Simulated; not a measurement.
# GaP₂H (singlet): correlated methods under varied settings at a displaced geometry (v1), part 2 of 2

Gaussian basis; the settings change from run to run. The steps go on from the part before.

### 5 CCSDT(Q) on RHF/STO-3G

Contents of in.yaml:

```yaml
crystal:
  periodic: [false, false, false]
  atoms:
    - {symbol: P, position_ang: [0.002306, -0.310919, 2.729803]}
    - {symbol: Ga, position_ang: [0.001578, -0.337902, 0.570650]}
    - {symbol: P, position_ang: [0.049441, -0.358380, -1.653290]}
    - {symbol: H, position_ang: [-0.053324, 1.007201, -1.647163]}
basis:
  gaussian: {orbitals: STO-3G}
magnetization: {spin_polarized: false}
correlation: {method: ccsdt_q, electrons: outside_noble_gas, diis_vectors: 1}
```

Run with:

```console
$ dft run in.yaml --threads 1 --pin off --events-out ev --progress --plain --max-ram 2393MiB
```

The log of the run:

```text
Functional definition: HF
  name "HF"
  cite "Fock, Z. Phys. 61, 126 (1930) doi:10.1007/BF01340294"
  parent pbe
  exchange = exact_x
  correlation = 0
553 factors; integrals over basis functions are off by at most 4.9e-8 eV
mean field evaluation 1: about -70070.8905 eV, gradient 2.4e1 eV
mean field evaluation 2: about -70070.9115 eV, gradient 2.4e1 eV
mean field evaluation 4: about -70073.6640 eV, gradient 3.6e0 eV
mean field evaluation 8: about -70074.1304 eV, gradient 5.5e-1 eV
mean field evaluation 16: about -70070.8625 eV, gradient 2.5e1 eV
mean field evaluation 32: about -70055.5750 eV, gradient 2.0e1 eV
mean field evaluation 64: about -70049.6221 eV, gradient 3.1e1 eV
mean field evaluation 96: about -70072.5949 eV, gradient 3.9e-1 eV
mean field evaluation 128: about -70070.0804 eV, gradient 1.7e1 eV
mean field -70074.14099238 eV, -2575.1771835113 hartree, gradient 6.3e-6 eV, S^2 0.000000; 8 other end points of the search recorded, 0 dependent functions left out; unrestricted orbitals would lower it
mean field evaluation 160: about -70076.6091 eV, gradient 2.9e0 eV
mean field evaluation 192: about -70074.1410 eV, gradient 2.5e-5 eV
mean field evaluation 224: about -70075.0764 eV, gradient 1.0e0 eV
mean field evaluation 256: about -70075.7814 eV, gradient 3.2e0 eV
mean field evaluation 288: about -70079.6030 eV, gradient 2.4e-1 eV
mean field evaluation 320: about -70073.8916 eV, gradient 1.9e0 eV
mean field evaluation 352: about -70080.7176 eV, gradient 8.4e-2 eV
determinant -70074.14099238 eV, -2575.1771835113 hartree, with singles and doubles -70078.54128053 eV, -2575.3388911183 hartree
determinant -70072.59576050 eV, -2575.1203972870 hartree, with singles and doubles -70075.92474582 eV, -2575.2427352412 hartree
determinant -70072.58669835 eV, -2575.1200642591 hartree, with singles and doubles -70075.92009953 eV, -2575.2425644933 hartree
unrestricted determinant -70080.71871822 eV, -2575.4189104773 hartree, S^2 2.3453
24 core orbitals not correlated, not the lowest: weight in the atoms' cores, before any rotation towards them, 0.758 or more for the frozen orbitals, at most 0.267 for the correlated occupied ones
reference -70074.14099238 eV, -2575.1771835113 hartree; 7, 7 occupied and 6, 6 virtual orbitals, 553 factors
second order -3.23143652 eV of doubles, -0.00000000 eV of singles
cycle   1  -3.67971697 eV  change   -4.5e-1 eV  update   1.7e-1
cycle   2  -4.09801078 eV  change   -4.2e-1 eV  update   1.0e-1
cycle   3  -4.22171740 eV  change   -1.2e-1 eV  update   8.3e-2
cycle   4  -4.43478623 eV  change   -2.1e-1 eV  update   6.0e-2
cycle   5  -4.52824027 eV  change   -9.3e-2 eV  update   5.1e-2
cycle   6  -4.58320190 eV  change   -5.5e-2 eV  update   3.6e-2
cycle   7  -4.60502788 eV  change   -2.2e-2 eV  update   3.3e-2
cycle   8  -4.66099387 eV  change   -5.6e-2 eV  update   2.5e-2
cycle   9  -4.69935716 eV  change   -3.8e-2 eV  update   2.1e-2
cycle  10  -4.71315869 eV  change   -1.4e-2 eV  update   1.4e-2
cycle  11  -4.72087613 eV  change   -7.7e-3 eV  update   1.2e-2
cycle  12  -4.73921907 eV  change   -1.8e-2 eV  update   9.2e-3
cycle  13  -4.75374735 eV  change   -1.5e-2 eV  update   7.3e-3
cycle  14  -4.75700056 eV  change   -3.3e-3 eV  update   4.9e-3
cycle  15  -4.75949249 eV  change   -2.5e-3 eV  update   4.1e-3
cycle  16  -4.76497733 eV  change   -5.5e-3 eV  update   2.9e-3
cycle  17  -4.76962010 eV  change   -4.6e-3 eV  update   2.2e-3
cycle  18  -4.77037735 eV  change   -7.6e-4 eV  update   1.4e-3
cycle  19  -4.77107574 eV  change   -7.0e-4 eV  update   1.2e-3
cycle  20  -4.77255268 eV  change   -1.5e-3 eV  update   8.2e-4
cycle  21  -4.77389179 eV  change   -1.3e-3 eV  update   6.3e-4
cycle  22  -4.77405684 eV  change   -1.7e-4 eV  update   3.9e-4
cycle  23  -4.77423615 eV  change   -1.8e-4 eV  update   3.2e-4
cycle  24  -4.77460290 eV  change   -3.7e-4 eV  update   2.2e-4
cycle  25  -4.77495860 eV  change   -3.6e-4 eV  update   1.6e-4
cycle  26  -4.77498936 eV  change   -3.1e-5 eV  update   1.0e-4
cycle  27  -4.77503181 eV  change   -4.2e-5 eV  update   8.0e-5
cycle  28  -4.77511428 eV  change   -8.2e-5 eV  update   5.3e-5
cycle  29  -4.77519848 eV  change   -8.4e-5 eV  update   4.0e-5
cycle  30  -4.77520351 eV  change   -5.0e-6 eV  update   2.4e-5
cycle  31  -4.77521185 eV  change   -8.3e-6 eV  update   1.9e-5
cycle  32  -4.77522854 eV  change   -1.7e-5 eV  update   1.3e-5
cycle  33  -4.77524517 eV  change   -1.7e-5 eV  update   9.7e-6
cycle  34  -4.77524626 eV  change   -1.1e-6 eV  update   6.4e-6
cycle  35  -4.77524711 eV  change   -8.5e-7 eV  update   5.2e-6
cycle  36  -4.77524953 eV  change   -2.4e-6 eV  update   4.0e-6
cycle  37  -4.77525255 eV  change   -3.0e-6 eV  update   3.4e-6
cycle  38  -4.77525320 eV  change   -6.5e-7 eV  update   2.7e-6
cycle  39  -4.77525296 eV  change    2.4e-7 eV  update   2.5e-6
cycle  40  -4.77525373 eV  change   -7.7e-7 eV  update   2.2e-6
cycle  41  -4.77525287 eV  change    8.6e-7 eV  update   2.1e-6
cycle  42  -4.77525417 eV  change   -1.3e-6 eV  update   1.8e-6
cycle  43  -4.77525361 eV  change    5.6e-7 eV  update   1.7e-6
perturbative correction -0.07401851 eV, -0.0027201299 hartree
WARN: the method's energy lies above the unrestricted determinant's, so it is not that of the lowest state
Total energy: -70078.99026450 eV, -2575.3553909745 hartree
```

It took 8.5 s on 1 thread of Arm Neoverse V2, shared host.

From the report: correlation -4.8493 eV; T1 0.081; largest double amplitude 0.40. The report marks this result as in doubt.

### 6 CCSD(T) on UHF/cc-pVDZ

in.yaml: that of step 5 with these lines changed.

```diff
@@ -8,4 +8,4 @@
 basis:
-  gaussian: {orbitals: STO-3G}
-magnetization: {spin_polarized: false}
-correlation: {method: ccsdt_q, electrons: outside_noble_gas, diis_vectors: 1}
+  gaussian: {orbitals: cc-pVDZ}
+magnetization: {spin_polarized: true, initial_magnetization: 0}
+correlation: {method: ccsd_t, electrons: valence}
```

Launched as before.

The log of the run:

```text
Functional definition: HF
  name "HF"
  cite "Fock, Z. Phys. 61, 126 (1930) doi:10.1007/BF01340294"
  parent pbe
  exchange = exact_x
  correlation = 0
753 factors; integrals over basis functions are off by at most 1.2e-3 eV
mean field evaluation 1: about -70889.2196 eV, gradient 8.5e0 eV
mean field evaluation 2: about -70889.2261 eV, gradient 8.5e0 eV
mean field evaluation 4: about -70890.4022 eV, gradient 1.8e0 eV
mean field evaluation 8: about -70890.5256 eV, gradient 2.9e-1 eV
mean field evaluation 16: about -70890.5302 eV, gradient 9.3e-3 eV
mean field evaluation 32: about -70890.5302 eV, gradient 2.7e-6 eV
mean field evaluation 64: about -70891.9824 eV, gradient 2.5e-3 eV
mean field evaluation 96: about -70891.9693 eV, gradient 2.6e-6 eV
mean field evaluation 128: about -70890.5302 eV, gradient 4.9e-4 eV
mean field evaluation 160: about -70891.9818 eV, gradient 7.5e-2 eV
mean field evaluation 192: about -70891.9687 eV, gradient 7.3e-2 eV
mean field evaluation 224: about -70891.4610 eV, gradient 6.4e-1 eV
mean field evaluation 256: about -70891.4599 eV, gradient 8.1e-1 eV
mean field evaluation 288: about -70889.9041 eV, gradient 1.3e-1 eV
mean field evaluation 320: about -70891.9693 eV, gradient 6.4e-3 eV
mean field evaluation 352: about -70891.6354 eV, gradient 3.7e0 eV
mean field evaluation 384: about -70891.9666 eV, gradient 1.4e-1 eV
mean field evaluation 416: about -70891.9823 eV, gradient 8.6e-3 eV
mean field evaluation 448: about -70890.0493 eV, gradient 6.5e-3 eV
mean field evaluation 480: about -70890.1700 eV, gradient 1.9e-2 eV
mean field evaluation 512: about -70889.6705 eV, gradient 4.8e-2 eV
mean field evaluation 544: about -70889.6999 eV, gradient 2.2e-1 eV
mean field evaluation 576: about -70889.7056 eV, gradient 2.7e-1 eV
mean field evaluation 608: about -70890.2877 eV, gradient 1.0e0 eV
mean field evaluation 640: about -70888.5948 eV, gradient 6.8e-3 eV
mean field evaluation 672: about -70891.9823 eV, gradient 9.3e-3 eV
mean field evaluation 704: about -70891.9547 eV, gradient 6.6e-1 eV
mean field -70891.98235140 eV, -2605.2322991026 hartree, gradient 9.0e-6 eV, S^2 1.160346; 25 other end points of the search recorded, 0 dependent functions left out
determinant -70891.98235140 eV, -2605.2322991026 hartree, with singles and doubles -70900.26574821 eV, -2605.5367083206 hartree
determinant -70891.96928013 eV, -2605.2318187421 hartree, with singles and doubles -70900.21373543 eV, -2605.5347968860 hartree
determinant -70890.53017670 eV, -2605.1789326665 hartree, with singles and doubles -70899.84498594 eV, -2605.5212455923 hartree
determinant -70890.27096221 eV, -2605.1694067098 hartree, with singles and doubles -70898.71934084 eV, -2605.4798788980 hartree
determinant -70890.17007370 eV, -2605.1656991255 hartree, with singles and doubles -70898.57789871 eV, -2605.4746809955 hartree
determinant -70890.04925006 eV, -2605.1612589384 hartree, with singles and doubles -70898.87616125 eV, -2605.4856419418 hartree
determinant -70889.99993152 eV, -2605.1594465156 hartree, with singles and doubles -70898.40077186 eV, -2605.4681717039 hartree
determinant -70889.90573598 eV, -2605.1559848932 hartree, with singles and doubles -70898.62213373 eV, -2605.4763066023 hartree
determinant -70889.67033447 eV, -2605.1473340475 hartree, with singles and doubles -70897.19044956 eV, -2605.4236931798 hartree
determinant -70888.59448894 eV, -2605.1077974535 hartree, with singles and doubles -70896.46219095 eV, -2605.3969301695 hartree
determinant -70891.98235140 eV, -2605.2322991026 hartree, with singles and doubles -70900.27126207 eV, -2605.5369109511 hartree
determinant -70891.96928013 eV, -2605.2318187421 hartree, with singles and doubles -70900.22469573 eV, -2605.5351996695 hartree
determinant -70890.53017670 eV, -2605.1789326665 hartree, with singles and doubles -70899.86333941 eV, -2605.5219200700 hartree
19 core orbitals not correlated: weight in the atoms' cores, before any rotation towards them, 1.000 or more for the frozen orbitals, at most 0.000 for the correlated occupied ones
reference -70890.53017670 eV, -2605.1789326665 hartree; 12, 12 occupied and 37, 37 virtual orbitals, 753 factors
second order -8.02167814 eV of doubles, -0.00000000 eV of singles
cycle   1  -9.33316755 eV  change   -4.8e-6 eV  update   7.3e-6
perturbative correction -0.85545001 eV, -0.0314372080 hartree
Total energy: -70900.71879426 eV, -2605.5533574558 hartree
```

Run time: 75 s. Hardware: 1 thread of Arm Neoverse V2, shared host; peak memory 0.25 GiB.

From the report: ⟨S²⟩ of the determinant 0.000 (pure singlet: 0.00); correlation -10.1886 eV; T1 0.069; largest double amplitude 0.28.

### 7 The runs in one table

 † marks a result that the program doubts.

```
                            level         correlated  functions  energy (eV)   time
BCCD/6-31G* (on B3LYP orbitals) †  outside noble gas         75  -70890.4291    8 s
         BCCD(T) on RHF/cc-pVDZ †            valence         68  -70900.6361   32 s
                       HF/cc-pVDZ                            68  -70890.5302  2.7 s
         CCSDT(Q) on RHF/STO-3G †  outside noble gas         37  -70078.9903  8.5 s
           CCSD(T) on UHF/cc-pVDZ            valence         68  -70900.7188   75 s
```

### 8 Outcome

What follows sums up all 2 parts.

| quantity | value |
| --- | --- |
| runs | 5 |
| quickest | HF/cc-pVDZ, 2.7 s |
| slowest | CCSD(T) on UHF/cc-pVDZ, 75 s |

What this shows: Total energies in different bases, with other cores or another treatment of relativity can't be set against each other. CCSD(T) on UHF/cc-pVDZ took 27 times as long as HF/cc-pVDZ; the jobs differ in more than the method.
